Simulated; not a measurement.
# GeN₂H (doublet): inputs that go wrong at a displaced geometry (v1)

4 inputs are run for GeN₂H (doublet) as typed; the log has to tell whether the result can be used and what must change.

The runs use an electronic-structure code, Gaussian basis; the settings change from run to run.

17 further runs of the same task are left out: 9 that didn't finish, 8 set aside as unsound or not needed.

## (1) The geometry

The geometry is a PBE0/def2-TZVP stationary point (not a proven minimum) with its atoms shifted at random (size 0.040 Å). No spin-orbit coupling is included. The filled d shell of Ge may be among the frozen orbitals whatever the setting's name suggests; the logs give the count.

4 atoms, charge 0, spin multiplicity 2.

Atoms are counted from 1 here; the program's logs count them from 0.

Bond lengths: Ge1–N2 2.074 Å, Ge1–H4 1.575 Å, N2–N3 1.143 Å. Angles: N2–Ge1–H4 82.8°, Ge1–N2–N3 174.9°.

## (2) Attempt 1

in.yaml

```yaml
crystal:
  periodic: [false, false, false]
  atoms:
    - {symbol: Ge, position_ang: [-0.005827, -0.034941, 0.729389]}
    - {symbol: N, position_ang: [-0.006660, 0.055589, -1.342545]}
    - {symbol: N, position_ang: [0.041304, 0.015228, -2.483407]}
    - {symbol: H, position_ang: [-0.061473, 1.534026, 0.601392]}
basis:
  gaussian: {orbitals: STO-3G}
magnetization: {spin_polarized: false, initial_magnetization: 1}
correlation: {method: fic_mrcisd_q, electrons: outside_noble_gas, active_space: {window: {electrons: 3, orbitals: 3}, states: [{multiplicity: 2, weights: [-1, 1]}]}}
accuracy: high
```

Launch:

```bash
$ dft run in.yaml --threads 1 --pin off --events-out ev --progress --plain --max-ram 2393MiB
```

Output:

```text
Error: set 0 asks for 2 states and needs as many positive weights; it has [-1.0, 1.0]
```

It took 0.03 s on 1 thread of Arm Neoverse V1, shared host.

Diagnosis: The run was refused. The list of states asked for (weights, spin or count) can't be met. Fix: mend what the message names.

## (3) Attempt 2

in.yaml

```yaml
crystal:
  periodic: [false, false, false]
  atoms:
    - {symbol: Ge, position_ang: [-0.005827, -0.034941, 0.729389]}
    - {symbol: N, position_ang: [-0.006660, 0.055589, -1.342545]}
    - {symbol: N, position_ang: [0.041304, 0.015228, -2.483407]}
    - {symbol: H, position_ang: [-0.061473, 1.534026, 0.601392]}
basis:
  gaussian: {orbitals: cc-pVDZ}
magnetization: {spin_polarized: false, initial_magnetization: 7}
hamiltonian: {xc: hf}
output: {orbitals: {seedname: orbitals}}
```

The command is unchanged.

Output, shortened:

```text
Functional definition: HF
  name "HF"
  cite "Fock, Z. Phys. 61, 126 (1930) doi:10.1007/BF01340294"
  parent pbe
[...]
647 factors; integrals over basis functions are off by at most 1.1e-3 eV
[...]
mean field -59437.14129054 eV, -2184.2746544859 hartree, gradient 2.7e-5 eV, S^2 15.750000; 3 other end points of the search recorded, 0 dependent functions left out
reference -59437.14129054 eV, -2184.2746544859 hartree; 27, 20 occupied and 33, 40 virtual orbitals, 647 factors
Total energy: -59437.14129054 eV, -2184.2746544859 hartree
```

It took 4.4 s on 1 thread of Arm Neoverse V1, shared host.

Diagnosis: The run converged, which proves nothing about the input. Far too many unpaired electrons are asked for. Its energy belongs to the state of multiplicity 8, not to the doublet that was meant. Fix: set initial_magnetization to that of the wanted state.

## (4) Attempt 3

in.yaml

```yaml
crystal:
  periodic: [false, false, false]
  atoms:
    - {symbol: Ge, position_ang: [-0.005827, -0.034941, 0.729389]}
    - {symbol: N, position_ang: [-0.006660, 0.055589, -1.342545]}
    - {symbol: N, position_ang: [0.041304, 0.015228, -2.483407]}
    - {symbol: H, position_ang: [-0.061473, 1.534026, 0.601392]}
basis:
  gaussian: {orbitals: STO-3G}
magnetization: {spin_polarized: false, initial_magnetization: 1}
correlation: {active_space: {window: {electrons: 2, orbitals: 200}}}
```

The command is unchanged.

Output:

```text
Functional definition: HF
  name "HF"
  cite "Fock, Z. Phys. 61, 126 (1930) doi:10.1007/BF01340294"
  parent pbe
  exchange = exact_x
  correlation = 0
326 factors; integrals over basis functions are off by at most 3.1e-5 eV
mean field evaluation 1: about -58768.4951 eV, gradient 1.3e1 eV
mean field evaluation 2: about -58768.5171 eV, gradient 1.3e1 eV
mean field evaluation 4: about -58769.1662 eV, gradient 2.1e0 eV
mean field evaluation 8: about -58769.2427 eV, gradient 6.1e-2 eV
mean field -58769.24201934 eV, -2159.7298089876 hartree, gradient 1.6e-6 eV, S^2 0.750000; 0 other end points of the search recorded, 0 dependent functions left out
reference -58769.24201934 eV, -2159.7298089876 hartree; 24, 23 occupied and 5, 6 virtual orbitals, 326 factors
Error: 2 electrons in 200 orbitals form no window around the highest filled level of the reference
```

Run time: 0.21 s. Hardware: 1 thread of Arm Neoverse V1, shared host.

Diagnosis: The run stopped with an error. The active window can't be built from these electrons and orbitals. To mend it, choose counts that fit the spin, the electrons and the basis.

## (5) Attempt 4

in.yaml

```yaml
crystal:
  periodic: [false, false, false]
  atoms:
    - {symbol: Ge, position_ang: [-0.005827, -0.034941, 0.729389]}
    - {symbol: N, position_ang: [-0.006660, 0.055589, -1.342545]}
    - {symbol: N, position_ang: [0.041304, 0.015228, -2.483407]}
    - {symbol: H, position_ang: [-0.061473, 1.534026, 0.601392]}
basis:
  gaussian: {orbitals: cc-pVDZ}
magnetization: {spin_polarized: true, initial_magnetization: 7}
hamiltonian: {xc: hf}
output: {orbitals: {seedname: orbitals}}
```

Same command.

Output, shortened:

```text
Functional definition: HF
  name "HF"
  cite "Fock, Z. Phys. 61, 126 (1930) doi:10.1007/BF01340294"
  parent pbe
[...]
647 factors; integrals over basis functions are off by at most 1.1e-3 eV
[...]
mean field -59437.57000033 eV, -2184.2904092802 hartree, gradient 2.6e-5 eV, S^2 15.778409; 3 other end points of the search recorded, 0 dependent functions left out
reference -59437.57000033 eV, -2184.2904092802 hartree; 27, 20 occupied and 33, 40 virtual orbitals, 647 factors
Total energy: -59437.57000033 eV, -2184.2904092802 hartree
```

Wall time 4.4 s (1 thread of Arm Neoverse V1, shared host).

What is wrong: The run converged, which proves nothing about the input. Far too many unpaired electrons are asked for. Its energy belongs to the state of multiplicity 8, not to the doublet that was meant. Cure: set initial_magnetization to that of the wanted state.

## (6) How the runs ended

| attempt | level | ended | cause | time |
| --- | --- | --- | --- | --- |
| 1 | MRCISD+Q(3,3)/STO-3G | refused | the list of states asked for (weights, spin or count) can't be met | 0.03 s |
| 2 | HF/cc-pVDZ | converged | far too many unpaired electrons are asked for | 4.4 s |
| 3 | CASSCF(2,200)/STO-3G | stopped by an error | the active window can't be built from these electrons and orbitals | 0.21 s |
| 4 | HF/cc-pVDZ | converged | far too many unpaired electrons are asked for | 4.4 s |

1 refused, 2 converged, 1 stopped by an error. The input that converges on a wrong geometry or spin is the dangerous one: no error points at it, so geometry and ⟨S²⟩ have to be checked.
